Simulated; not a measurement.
# RbBr: Cr on a Rb site, part 4 of 4

A defect calculation: Cr on a Rb site in RbBr, supercell of 32 sites, in the charges +1, 0, -1.

DFT PBE, scalar-relativistic, plane waves, PAW. Earlier steps stand in the parts before.

### Step 12. The output, continued: Cr on a Rb site (a), charge -1, atoms relaxed at the host's cell

Output, continued:

```text
  E_deformation_potential = -8.673067  (in the stress; not in F)
  Σ components = -96966.262863   (vs F -96966.262863, Δ=0.00e0)
--- Forces (eV/Å), atoms counted from 1 ---
  atom   1  Cr    -0.00000000    -0.00000000     0.00000000
  atom   2  Rb     0.00000000    -0.01408909     0.01408909
  atom   3  Rb     0.01408909     0.00000000     0.01408909
  atom   4  Rb    -0.00000000    -0.00000000    -0.00000000
  atom   5  Rb    -0.01408909     0.01408909    -0.00000000
  atom   6  Rb    -0.00000000     0.00000000     0.00000000
  atom   7  Rb     0.00000000     0.01408909    -0.01408909
  atom   8  Rb    -0.01408909    -0.00000000     0.01408909
  atom   9  Rb    -0.00000000     0.01408909     0.01408909
  atom  10  Rb    -0.01408909    -0.00000000    -0.01408909
  atom  11  Rb     0.01408909     0.01408909     0.00000000
  atom  12  Rb    -0.00000000    -0.00000000    -0.00000000
  atom  13  Rb    -0.01408909    -0.01408909    -0.00000000
  atom  14  Rb     0.00000000    -0.01408909    -0.01408909
  atom  15  Rb     0.01408909     0.00000000    -0.01408909
  atom  16  Rb     0.01408909    -0.01408909    -0.00000000
  atom  17  Br     0.00401214     0.00000000    -0.00000000
  atom  18  Br     0.00000000     0.00000000    -0.00000000
  atom  19  Br    -0.00000000     0.00000000     0.00000000
  atom  20  Br    -0.00401214    -0.00000000     0.00000000
  atom  21  Br    -0.00000000     0.00401214    -0.00000000
  atom  22  Br    -0.00000000     0.00000000    -0.00000000
  atom  23  Br     0.00000000     0.00000000     0.00000000
  atom  24  Br    -0.00000000    -0.00000000     0.00401214
  atom  25  Br     0.00000000    -0.00000000    -0.00000000
  atom  26  Br    -0.00000000     0.00000000    -0.00401214
  atom  27  Br    -0.00000000     0.00000000     0.00000000
  atom  28  Br     0.00000000    -0.00000000    -0.00000000
  atom  29  Br     0.00000000    -0.00401214     0.00000000
  atom  30  Br     0.00000000     0.00000000     0.00000000
  atom  31  Br    -0.00000000     0.00000000     0.00000000
  atom  32  Br     0.00000000     0.00000000    -0.00000000
  max |Σ_I F_I| component: 1.04e-17 eV/Å
--- Charged-cell corrections in eV (Makov–Payne, q = -1.000 e, ε = 5.660) ---
  F (periodic)     = -96966.262863  (uncorrected; the corrections below are reported, never added to it)
  E_corr1          = +0.330046  (monopole, q²α_M/2εL)
  F Makov-Payne    = -96965.932817  (F + E_corr1; no measured alignment; for a localised charge, not one spread in a band: unchecked)
  no potential alignment in this run, which stands beside a crystal: run the host's input off dft write-host-input, and read the two finished runs by dft place-levels (neither reads a slab, a wire or a sheet, whose cell leaves a vacuum)
--- Band table (eV) ---
[... 4 lines left out ...]
--- Relaxed structure (7 steps of the walk, 7 accepted, 0 SCFs on fresh bases) ---
  F+E_penalty+E_count = -96966.26286322 eV   max|allowed force component| = 1.409e-2 eV/Å
  atoms:
    - { symbol: Cr, position: [0.25, 0.25, 0.5] }
    - { symbol: Rb, position: [0.004470521257905314, 0.49552947874209474, 0.5000000000000001] }
    - { symbol: Rb, position: [0.004470521257905313, 0.25, 0.7455294787420947] }
    - { symbol: Rb, position: [0.75, 0.75, 0.5] }
    - { symbol: Rb, position: [0.7410589574841895, 0.49552947874209463, 0.7455294787420947] }
    - { symbol: Rb, position: [0.75, 0.25, 0.0] }
    - { symbol: Rb, position: [0.49552947874209474, 0.004470521257905315, 0.5000000000000001] }
    - { symbol: Rb, position: [0.49552947874209463, 0.7410589574841895, 0.7455294787420947] }
    - { symbol: Rb, position: [0.4955294787420947, 0.4955294787420947, -0.008941042515810651] }
    - { symbol: Rb, position: [0.49552947874209474, 0.25000000000000006, 0.25447052125790526] }
    - { symbol: Rb, position: [0.25, 0.004470521257905313, 0.7455294787420947] }
    - { symbol: Rb, position: [0.25, 0.75, 0.0] }
    - { symbol: Rb, position: [0.25000000000000006, 0.49552947874209474, 0.25447052125790526] }
    - { symbol: Rb, position: [0.0044705212579053254, 0.004470521257905326, 0.00894104251581063] }
    - { symbol: Rb, position: [0.0044705212579053966, 0.7589410425158106, 0.25447052125790526] }
    - { symbol: Rb, position: [0.7589410425158106, 0.0044705212579053966, 0.25447052125790526] }
    - { symbol: Br, position: [-0.008792118763963963, -0.008792118763963963, 0.5] }
    - { symbol: Br, position: [0.75, 0.25000000000000006, 0.5] }
    - { symbol: Br, position: [0.75, 2.1644258714775867e-19, 0.75] }
    - { symbol: Br, position: [0.508792118763964, 0.508792118763964, 0.5] }
    - { symbol: Br, position: [0.508792118763964, 0.25000000000000006, 0.7587921187639641] }
    - { symbol: Br, position: [0.5, 0.0, 0.0] }
    - { symbol: Br, position: [0.25000000000000006, 0.75, 0.5] }
    - { symbol: Br, position: [0.25000000000000006, 0.508792118763964, 0.7587921187639641] }
    - { symbol: Br, position: [0.25, 0.25, 2.9374351112910017e-19] }
    - { symbol: Br, position: [0.25, -0.008792118763963954, 0.241207881236036] }
    - { symbol: Br, position: [2.6282314153656393e-19, 0.75, 0.75] }
    - { symbol: Br, position: [0.0, 0.5, 0.0] }
    - { symbol: Br, position: [-0.00879211876396396, 0.25, 0.241207881236036] }
    - { symbol: Br, position: [0.75, 0.75, 2.9374351112910036e-19] }
    - { symbol: Br, position: [0.7499999999999999, 0.49999999999999994, 0.25] }
    - { symbol: Br, position: [0.49999999999999994, 0.7499999999999999, 0.25] }
--- Löwdin populations: 32 sites ---
  site symbol       q [e]    m [muB]
     0     Cr     13.9624     5.7021
     1     Rb      8.2786     0.0081
     2     Rb      8.2786     0.0081
     3     Rb      8.2856     0.0068
     4     Rb      8.2786     0.0081
     5     Rb      8.2856     0.0068
     6     Rb      8.2786     0.0081
     7     Rb      8.2786     0.0081
     8     Rb      8.2786     0.0081
     9     Rb      8.2786     0.0081
    10     Rb      8.2786     0.0081
    11     Rb      8.2856     0.0068
    12     Rb      8.2786     0.0081
    13     Rb      8.2786     0.0081
    14     Rb      8.2786     0.0081
    15     Rb      8.2786     0.0081
    16     Br      7.6795     0.0206
    17     Br      7.6871     0.0018
    18     Br      7.6887     0.0015
    19     Br      7.6795     0.0206
    20     Br      7.6795     0.0206
    21     Br      7.6887     0.0015
    22     Br      7.6871     0.0018
    23     Br      7.6795     0.0206
    24     Br      7.6871     0.0018
    25     Br      7.6795     0.0206
    26     Br      7.6887     0.0015
    27     Br      7.6887     0.0015
    28     Br      7.6795     0.0206
    29     Br      7.6871     0.0018
    30     Br      7.6887     0.0015
    31     Br      7.6887     0.0015
  spilling = 0.003357 (of n_electrons = 262.000000)
```

Run time: 3.2 min. Hardware: 4 threads of Arm Neoverse V1, shared host; peak memory 3.9 GiB.

Step by step:

```csv
step,energy from step 1 (eV/cell),largest force component (eV/Å)
1,0.0000,0.1182
2,-0.0222,0.1150
3,-0.2253,0.2430
4,-0.4703,0.1330
5,-0.4792,0.1240
6,-0.5163,0.0142
7,-0.5163,0.0141
```

Step 1 is the start. Step 7 solves the same geometry again.

The largest move, 0.53 Å, is shared by several atoms, Br17 among them.

Total moment 6.00 μB. The largest moments inside atomic spheres (μB): Cr1 (5.08).

The maps below use the cell's axes, with the origin moved to put the defect at the centre.

Density in a lattice plane of the grid's cell (edges 12.15 and 12.15 Å, at 0.496 of the third edge), which holds Cr and Rb and Br.

Values in e/Å³, 12 rows by 12 columns:
```
 0.54  0.03  0.01  0.01  0.04  0.39  0.55  0.06  0.01  0.03  0.05  0.34
 0.01  0.01  0.03  0.46  0.26  0.04  0.02  0.01  0.08  0.73  0.49  0.04
 0.00  0.01  0.53  1.19  0.65  0.01  0.01  0.02  0.54  0.23  0.61  0.02
 0.02  0.04  0.34  0.74  0.04  0.01  0.02  0.04  0.25  0.44  0.06  0.01
 0.62  0.33  0.03  0.01  0.01  0.05  0.39  0.16  0.04  0.02  0.01  0.08
 0.16  0.50  0.02  0.01  0.02  0.47 19.87  0.28  0.02  0.01  0.03  0.67
 0.56  0.06  0.01  0.02  0.04  0.19  0.33  0.04  0.01  0.01  0.04  0.40
 0.02  0.01  0.08  0.48  0.21  0.04  0.02  0.01  0.06  0.82  0.26  0.03
 0.00  0.03  0.79  0.30  0.39  0.02  0.01  0.01  0.94  1.34  0.34  0.01
 0.01  0.06  0.58  0.66  0.06  0.01  0.02  0.04  0.33  0.39  0.02  0.01
 0.62  0.26  0.05  0.03  0.01  0.08  0.60  0.33  0.03  0.01  0.01  0.04
 1.00  0.47  0.01  0.00  0.03  0.68  0.16  0.51  0.02  0.00  0.01  0.71
```
Columns run along the first of these edges and rows up along the second, over one cell in 12 and 12 even steps from the bottom left corner. Atoms in the plane (fractional): Cr at (0.50, 0.50), Rb at (0.25, 0.75), Rb at (1.00, 0.00), Rb at (0.74, 0.25), Br at (1.00, 0.50), Br at (0.75, 0.76), Br at (0.50, 0.00), Br at (0.24, 0.24).

ELF in the same plane.

Ten even steps from ' ' (0.00) to '@' (0.93):
```
@@@@--          --##@@####@@##--          ::%%%%
**::              ==%%%%%%##::    ::++++::  --##
          ::****--  ::====..    ==##%%@@%%==    
        --@@%%@@%%::          --%%@@++++@@##::  
      ::%%##  ##%%::        ..**@@++  ==@@##::  
      ::%%%%%%@@++          ..++%%%%%%@@##--    
====..  ==%%##--      ::--::..::**%%%%**::    ..
%%%%##::            ::::::::::....::::      --##
**%%@@**..        ::::--****::::..        ==%%@@
  ++@@**..      ::----%%@@##::--::      ::##@@--
##@@##--        ::::--****--::::        ::##@@##
%%##::    ..::::....::::::::::            --%%%%
==..    --##%%##++....::--..      ==####--  ::++
      ==%%@@%%@@%%==..          **@@##@@%%..    
    --##@@::  ##%%++          ==@@++  %%%%..    
    ==%%@@==**@@##::          --@@%%@@%%::      
      ++%%@@%%##::    ..====..  ==##++..        
####::  --++==..    --##%%%%##::              --
%%@@%%..          ==%%@@##%%@@##::          ++@@
  %%%%..        ::##@@--  ++@@**..        ::@@**
```
Columns run along the first of these edges and rows up along the second, over one cell in 24 and 20 even steps from the bottom left corner. Atoms in the plane (fractional): Cr at (0.50, 0.50), Rb at (0.25, 0.75), Rb at (1.00, 0.00), Rb at (0.74, 0.25), Br at (1.00, 0.50), Br at (0.75, 0.76), Br at (0.50, 0.00), Br at (0.24, 0.24).

Both are smooth fields of the valence electrons: close to the nuclei they are not physical.

Spin density (up less down) in a lattice plane of the grid's cell (edges 12.15 and 12.15 Å, at 0.496 of the third edge), which holds Cr and Rb and Br.

Ten even steps from ' ' (0.00 e/Å³) to '@' (5.66 e/Å³):
```
                                                
                                                
                                                
                                                
                                                
                                                
                                                
                                                
                        ::..                    
                      --@@::                    
                      ::::                      
                                                
                                                
                                                
                                                
                                                
                                                
                                                
                                                
                                                
```
Columns run along the first of these edges and rows up along the second, over one cell in 24 and 20 even steps from the bottom left corner. Atoms in the plane (fractional): Cr at (0.50, 0.50), Rb at (0.25, 0.75), Rb at (1.00, 0.00), Rb at (0.74, 0.25), Br at (1.00, 0.50), Br at (0.75, 0.76), Br at (0.50, 0.00), Br at (0.24, 0.24).

Outside the cores ELF peaks at 0.89 in the shell around Br, 0.9 Å from Br.

### Step 13. Charge -1 again, with another moment

From the relaxed positions the run starts again with a total moment of 2 μB; the lower of the two states is kept.

input.yaml

```yaml
crystal:
  lattice:
    - [-7.0128668368, 7.0128668368, -7.0128668368]
    - [-7.0128668368, -7.0128668368, 7.0128668368]
    - [7.0128668368, 7.0128668368, 7.0128668368]
  atoms:
    - { symbol: Cr, position: [0.25, 0.25, 0.5], spin: 2.0 }
    - { symbol: Rb, position: [0.0044705213, 0.4955294787, 0.5] }
    - { symbol: Rb, position: [0.0044705213, 0.25, 0.7455294787] }
    - { symbol: Rb, position: [0.75, 0.75, 0.5] }
    - { symbol: Rb, position: [0.7410589575, 0.4955294787, 0.7455294787] }
    - { symbol: Rb, position: [0.75, 0.25, 0.0] }
    - { symbol: Rb, position: [0.4955294787, 0.0044705213, 0.5] }
    - { symbol: Rb, position: [0.4955294787, 0.7410589575, 0.7455294787] }
    - { symbol: Rb, position: [0.4955294787, 0.4955294787, -0.0089410425] }
    - { symbol: Rb, position: [0.4955294787, 0.25, 0.2544705213] }
    - { symbol: Rb, position: [0.25, 0.0044705213, 0.7455294787] }
    - { symbol: Rb, position: [0.25, 0.75, 0.0] }
    - { symbol: Rb, position: [0.25, 0.4955294787, 0.2544705213] }
    - { symbol: Rb, position: [0.0044705213, 0.0044705213, 0.0089410425] }
    - { symbol: Rb, position: [0.0044705213, 0.7589410425, 0.2544705213] }
    - { symbol: Rb, position: [0.7589410425, 0.0044705213, 0.2544705213] }
    - { symbol: Br, position: [-0.0087921188, -0.0087921188, 0.5] }
    - { symbol: Br, position: [0.75, 0.25, 0.5] }
    - { symbol: Br, position: [0.75, 0.0, 0.75] }
    - { symbol: Br, position: [0.5087921188, 0.5087921188, 0.5] }
    - { symbol: Br, position: [0.5087921188, 0.25, 0.7587921188] }
    - { symbol: Br, position: [0.5, 0.0, 0.0] }
    - { symbol: Br, position: [0.25, 0.75, 0.5] }
    - { symbol: Br, position: [0.25, 0.5087921188, 0.7587921188] }
    - { symbol: Br, position: [0.25, 0.25, 0.0] }
    - { symbol: Br, position: [0.25, -0.0087921188, 0.2412078812] }
    - { symbol: Br, position: [0.0, 0.75, 0.75] }
    - { symbol: Br, position: [0.0, 0.5, 0.0] }
    - { symbol: Br, position: [-0.0087921188, 0.25, 0.2412078812] }
    - { symbol: Br, position: [0.75, 0.75, 0.0] }
    - { symbol: Br, position: [0.75, 0.5, 0.25] }
    - { symbol: Br, position: [0.5, 0.75, 0.25] }
  host:
    lattice:
      - [0.0, 3.5064334184, 3.5064334184]
      - [3.5064334184, 0.0, 3.5064334184]
      - [3.5064334184, 3.5064334184, 0.0]
    atoms:
      - { symbol: Rb, position: [0.0, 0.0, 0.0] }
      - { symbol: Br, position: [0.5, 0.5, 0.5] }
total_charge: -1
basis:
  ecutwfc: 420
  xc_grid: 2
kpoints:
  mp_grid: { grid: [2, 2, 2], shift: [0.5, 0.5, 0.5] }
hamiltonian:
  xc: pbe
scf:
  occupations: { method: gaussian, width: 0.01 }
output:
  forces: true
  stress: false
  eigenvalues: true
  populations: true
  charged_corrections:
    defect_position: [0.25, 0.25, 0.5]
    epsilon: [[5.6602, 0.0, 0.0], [0.0, 5.6602, 0.0], [0.0, 0.0, 5.6602]]
magnetization:
  spin_polarized: true
relax:
  adjacent_minimum: "off"
  f_tol: 0.025
  max_steps: 45
```

Run with:

```console
dft run input.yaml --threads 4 --pin off --max-ram 6144MiB --backend cpu --events-out ev --progress --plain --runs-dir out
```

What it wrote (excerpt; [...] marks lines left out):

```text
Warning: RAYON_NUM_THREADS=4 ignored (pool sized by the plan → 4); use --threads N
[...]
[... 5 set-up lines as earlier in the session ...]
[...]
Crystal: 32 atoms, lattice volume = 1379.580 Å³
[...]
--- Charged-cell corrections in eV (Makov–Payne, q = -1.000 e, ε = 5.660) ---
  F (periodic)     = -96966.262863  (uncorrected; the corrections below are reported, never added to it)
[...]
  F Makov-Payne    = -96965.932817  (F + E_corr1; no measured alignment; for a localised charge, not one spread in a band: unchecked)
  no potential alignment in this run, which stands beside a crystal: run the host's input off dft write-host-input, and read the two finished runs by dft place-levels (neither reads a slab, a wire or a sheet, whose cell leaves a vacuum)
--- Band table (eV) ---
```

### Step 14. The output, continued: Cr on a Rb site (a), charge -1, atoms relaxed at the host's cell, started again with a moment of 2 muB

The log, continued (excerpt; [...] marks lines left out):

```text
[...]
--- Relaxed structure (2 steps of the walk, 2 accepted, 0 SCFs on fresh bases) ---
  F+E_penalty+E_count = -96966.26286322 eV   max|allowed force component| = 1.408e-2 eV/Å
  atoms:
    - { symbol: Cr, position: [0.25, 0.25, 0.5] }
    - { symbol: Rb, position: [0.0044705212749999975, 0.495529478725, 0.5] }
    - { symbol: Rb, position: [0.004470521275, 0.25000000000000006, 0.745529478725] }
[...]
    19     Br      7.6795     0.0206
    20     Br      7.6795     0.0206
    21     Br      7.6887     0.0015
    22     Br      7.6871     0.0018
    23     Br      7.6795     0.0206
    24     Br      7.6871     0.0018
    25     Br      7.6795     0.0206
    26     Br      7.6887     0.0015
    27     Br      7.6887     0.0015
    28     Br      7.6795     0.0206
    29     Br      7.6871     0.0018
    30     Br      7.6887     0.0015
    31     Br      7.6887     0.0015
  spilling = 0.003357 (of n_electrons = 262.000000)
```

Run time: 51 s. Hardware: 4 threads of Arm Neoverse V1, shared host; peak memory 3.9 GiB.

Relaxation path:

```csv
step,energy from step 1 (eV/cell),largest force component (eV/Å)
1,0.0000,0.0141
2,0.0000,0.0141
```

Step 1 is the start. Step 2 solves the same geometry again.

Total moment 6.00 μB. The largest moments inside atomic spheres (μB): Cr1 (5.08).

Both starts end within 3 meV of each other, with 6.00 and 6.00 μB.

### Step 15. Putting the energies together

| charge | E(defect cell) - E(host) (eV) | image and alignment correction (eV) | over the neutral state, Fermi level at the valence top (eV) | formation energy (eV) | moment over the host's (μB) | largest move (Å) | neighbours |
| --- | --- | --- | --- | --- | --- | --- | --- |
| +1 | -109.418 | 0.115 | -2.862 | 1.87 | 4.00 | 0.73 | 6 Br at 2.78 Å |
| 0 | -105.666 | 0.000 | 0.000 | 4.73 | 5.00 | 0.40 | 6 Br at 3.10 Å |
| -1 | -101.134 | 0.325 | 4.081 | 8.81 | 6.00 | 0.12 | 6 Br at 3.63 Å |

Atoms are taken from and returned to the elements' standard states: Rb -3267.350 eV, Cr -3377.749 eV an atom at this level. Charged cells are corrected for image charges with the static dielectric tensor and aligned with the host's potential at far atoms (dft place-levels); the valence top of the host lies at 0.776 eV on the runs' scale, and no band-filling term is added.

```csv
Fermi level (eV),charge +1,charge 0,charge -1
0.00,1.87,4.73,8.81
1.05,2.92,4.73,7.77
2.10,3.97,4.73,6.72
3.15,5.02,4.73,5.67
4.20,6.07,4.73,4.62
```

### Step 16. Results

What follows sums up all 4 parts.

| quantity | value |
| --- | --- |
| formation energy, neutral | 4.73 eV |
| moment, neutral | 5.00 μB |
| nearest atoms after relaxation, one image of each, neutral | 6 Br at 3.10 Å |
| level (+1/0) above the valence top | 2.86 eV |
| level (0/-1) above the valence top | 4.08 eV |

What this shows: The neutral defect costs 4.73 eV against the elements. The neutral defect changes the cell's moment by 5.00 μB. Among the charges computed the stable one is +1 at the valence top, changing to 0 at 2.86 eV, changing to -1 at 4.08 eV, in a gap of 4.20 eV. The alignment term, up to 0.22 eV here, is marked as doubtful by the program in a cell of this size. Levels are placed in the host's Kohn-Sham gap, which is usually too small at this level and squeezes them. With 32 host sites the defect feels its images, so energies are good to tenths of an eV at best. A distortion of lower symmetry was not tried.
